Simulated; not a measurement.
**Mn3InC (Pm-3m): from the first guess to the electronic structure**

Aim: bring Mn3InC (Pm-3m) to zero pressure, then compute its bands, density of states and charges.

Computed with an electronic-structure code (DFT PBE, scalar-relativistic, plane waves, PAW, unless a step's input says otherwise).

### Step 1. The system as given

It takes space group Pm-3m (No. 221, cubic). The conventional cell has a = 3.949 Å, b = 3.949 Å, c = 3.949 Å, α = 90.00°, β = 90.00°, γ = 90.00°. Mn (site symmetry 4/mmm) is surrounded by 2 C at 1.97 Å. In (site symmetry m-3m) has 12 Mn at 2.79 Å as nearest neighbours. C (site symmetry m-3m) has 6 Mn at 1.97 Å as nearest neighbours.

Coordinates:

```cif
data_structure
_symmetry_space_group_name_H-M 'P 1'
_symmetry_Int_Tables_number 1
_cell_length_a 3.9487
_cell_length_b 3.9487
_cell_length_c 3.9487
_cell_angle_alpha 90.000
_cell_angle_beta 90.000
_cell_angle_gamma 90.000
_cell_volume 61.57
loop_
_atom_site_label
_atom_site_type_symbol
_atom_site_fract_x
_atom_site_fract_y
_atom_site_fract_z
_atom_site_occupancy
Mn1 Mn 0.50000 0.00000 0.00000 1
Mn2 Mn 0.00000 0.00000 0.50000 1
Mn3 Mn 0.00000 0.50000 0.00000 1
In1 In 0.50000 0.50000 0.50000 1
C1 C 0.00000 0.00000 0.00000 1
```

The moments start at Mn 3.50 μB.

### Step 2. At the starting volume

Contents of input.yaml:

```yaml
crystal:
  lattice:
    - [3.948665, 0.0, 0.0]
    - [0.0, 3.948665, 0.0]
    - [0.0, 0.0, 3.948665]
  atoms:
    - { symbol: Mn, position: [0.5, 0.0, 0.0], spin: 3.5 }
    - { symbol: Mn, position: [0.0, 0.0, 0.5], spin: 3.5 }
    - { symbol: Mn, position: [0.0, 0.5, 0.0], spin: 3.5 }
    - { symbol: In, position: [0.5, 0.5, 0.5] }
    - { symbol: C, position: [0.0, 0.0, 0.0] }
basis:
  ecutwfc: 420
  ecutrho_ratio: 4
kpoints:
  mp_grid: { grid: [10, 10, 10] }
hamiltonian:
  xc: pbe
scf:
  occupations: { method: gaussian, width: 0.05 }
output:
  forces: true
  stress: true
  eigenvalues: true
  populations: true
magnetization:
  spin_polarized: true
```

Run with:

```console
$ dft run input.yaml --threads 2 --pin off --max-ram 5120MiB --backend cpu --events-out ev --progress --plain --runs-dir out
```

Further steps of the session: A step to a new volume; A step to a new volume; The electronic structure.

What does the calculation give? Wanted: space group; conventional cell; volume; pressure; gap; states at the Fermi level; spin moments in spheres.

As calculated:

```
                 quantity                                                                      value
              space group                                                            Pm-3m (No. 221)
        conventional cell  a = 3.941 Å, b = 3.941 Å, c = 3.941 Å, α = 90.00°, β = 90.00°, γ = 90.00°
                   volume                                                             12.240 Å³/atom
                 pressure                                                                   0.00 GPa
                      gap                                                               none (metal)
states at the Fermi level    about 4.8 (mean within 0.5 eV; 7.2 at the level itself) per eV per cell
  spin moments in spheres                                              Mn 1.84; In -0.08; C -0.17 μB
```

What this shows: From the first run shown, the volume went from 12.31 to 12.24 Å³/atom (-0.6 %) in 3 runs, where the pressure is zero within 0.01 GPa. Only this one magnetic order is considered here. It comes out metallic; the largest share of the states at the Fermi level is Mn 3d (94 % of the projected weight). A measured lattice constant a of Mn3InC is 3.9924 Å (300 K; powder; “Absence of first order magnetic transition, a curious case of Mn3InC”, 2019, arxiv:1902.06396); the calculated 3.941 Å misses it by -1.3 %. The calculation is for 0 K without zero-point motion.

**Sources of the measured values.**

“Absence of first order magnetic transition, a curious case of Mn3InC”, 2019, arxiv:1902.06396 reports, for a powder of Mn3InC at 300 K: lattice constant a 3.9924 Å.

Cost: 4 timed runs behind this (inputs of 5 atoms) needed 9.2 to 41 s of wall time each, on 2 threads of Intel Xeon 6975P-C (Granite Rapids). The hosts were shared with other jobs. The program was a development build.
